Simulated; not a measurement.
# SrTl (Pm-3m): test of the smearing width

How much does the smearing width move the energy of SrTl (Pm-3m)? Aim: a test of the smearing width, for SrTl (Pm-3m), run from a script.

Computed with an electronic-structure code through its Python package. Level of theory: DFT PBEsol, plane waves, PAW.

## 1. The system

It takes space group Pm-3m (No. 221, cubic). Conventional cell: a = 4.032 Å, b = 4.032 Å, c = 4.032 Å, α = 90.00°, β = 90.00°, γ = 90.00°. Sr (site symmetry m-3m) has 8 Tl at 3.49 Å as nearest neighbours. Tl (site symmetry m-3m) is surrounded by 8 Sr at 3.49 Å.

The script holds or builds the structure itself.

## 2. The code

Contents of smear.py:

```python
"""Smearing width test for SrTl."""

import dft
import matplotlib.pyplot as plt

crystal = (
    dft.Lattice.from_parameters(4.032, 4.032, 4.032, alpha=90.0, beta=90.0, gamma=90.0)
    .atom("Sr", [0.0, 0.0, 0.0])
    .atom("Tl", [0.5, 0.5, 0.5])
)

calc = (
    crystal.calculation()
    .functional("pbesol")
    .basis(420)  # plane waves up to this kinetic energy
    .kpoints(density=3.4)
    .forces()  # minus the gradient of the free energy
    .stress()  # positive in compression
)

rows = []
for value in [0.5, 0.3, 0.2, 0.1]:
    rep = calc.occupations("methfessel_paxton", width=value).run(threads=1, pin="off").report
    rows.append((value, rep["free_energy_ev"] / len(rep["lattice"]["sites"]), rep["n_iterations"], sum(rep["stress_gpa"][i][i] for i in range(3)) / 3, max(abs(f) for row in rep["forces_ev_ang"] for f in row), rep["n_kpoints"]))

print("  width (eV)   F/atom (eV)    iterations       P (GPa)  max component (eV/A)      k-points")
for row in rows:
    print(f"{str(row[0]):>12s}  {row[1]:12.5f}  {row[2]:12d}  {row[3]:12.3f}  {row[4]:20.4f}  {row[5]:12d}")

# differences from the last row
for row in rows[:-1]:
    shift = 1000 * (row[1] - rows[-1][1])
    print(f"{row[0]}: {shift:+.2f} meV/atom" + ("  (within 2 meV)" if abs(shift) < 2 else ""))
plt.figure(figsize=(4.5, 3))
plt.plot([str(row[0]) for row in rows], [1000 * (row[1] - rows[-1][1]) for row in rows], "o-")
plt.xlabel("width (eV)")
plt.ylabel("F - F(last) (meV/atom)")
plt.tight_layout()
plt.savefig("smear.png", dpi=100)
```

## 3. The calls as engine input

The package turns the script's settings into the engine's input (first run):

```yaml
crystal:
  lattice:
    a: 4.032
    b: 4.032
    c: 4.032
    alpha: 90.0
    beta: 90.0
    gamma: 90.0
  atoms:
    - { symbol: Sr, position: [0.0, 0.0, 0.0] }
    - { symbol: Tl, position: [0.5, 0.5, 0.5] }
basis:
  ecutwfc: 420.0
kpoints:
  mp_grid:
    kspacing: 0.29411764705882354
hamiltonian:
  xc: pbesol
scf:
  occupations:
    method: methfessel_paxton
    width: 0.5
output:
  forces: true
  stress: true
```

## 4. Launch

The run is started by

```bash
> python smear.py
```

Log:

```text
  width (eV)   F/atom (eV)    iterations       P (GPa)  max component (eV/A)      k-points
         0.5   -7394.41799             6        -0.228                0.0000            20
         0.3   -7394.42132             6        -0.142                0.0000            20
         0.2   -7394.42151             6        -0.156                0.0000            20
         0.1   -7394.42080             6        -0.144                0.0000            20
0.5: +2.82 meV/atom
0.3: -0.52 meV/atom  (within 2 meV)
0.2: -0.71 meV/atom  (within 2 meV)
```

Run time: 5.2 s. Hardware: 1 thread of Arm Neoverse V2, shared host; peak memory 0.41 GiB.

## 5. Inputs of later runs

The engine's inputs for the other runs:

Run 2, against run 1:

```diff
@@ -22 +22 @@
-    width: 0.5
+    width: 0.3
```

Run 3, against run 1:

```diff
@@ -22 +22 @@
-    width: 0.5
+    width: 0.2
```

Run 4, against run 1:

```diff
@@ -22 +22 @@
-    width: 0.5
+    width: 0.1
```

Lines on the test bed's own set-up are left out of the output.

## 6. Run by run

From the records of these 4 runs:

```tsv
run	width (eV)	energy from run 4 (meV/atom)	the same at zero width (meV/atom)	pressure (GPa)	SCF cycles	CPU time (s)
1	0.5	2.82	0.31	-0.23	6	1.1
2	0.3	-0.52	-1.34	-0.14	6	0.9
3	0.2	-0.71	-0.58	-0.16	6	0.9
4	0.1	0.00	0.00	-0.14	6	0.89
```

Energies are free energies F = E - TS of the smeared occupations. 

## 7. Summary of results

| quantity | value |
| --- | --- |
| runs compared | 4 |
| last run but one, from the last | -0.71 meV/atom |
| within 5 meV/atom of the last run from | 0.5 |

In words: Going from 0.1 to 0.5 eV changes F by +2.8 meV an atom. This scheme is built to cancel the term in the square of the width, so the shifts stay small and are partly the mesh's error. The pressure moves from -0.14 to -0.23 GPa. Caveats:
- The mesh is modest for a metal, so energies can be off by several to tens of meV an atom and pressures by half a GPa or more; differences at equal mesh fare better.
- Forces vanish by symmetry here and test nothing.
- The narrowest width needs the finest mesh, so the last row is no converged reference.
- Pressure is positive in compression.
- Spin-orbit coupling, which matters for elements this heavy, is left out.
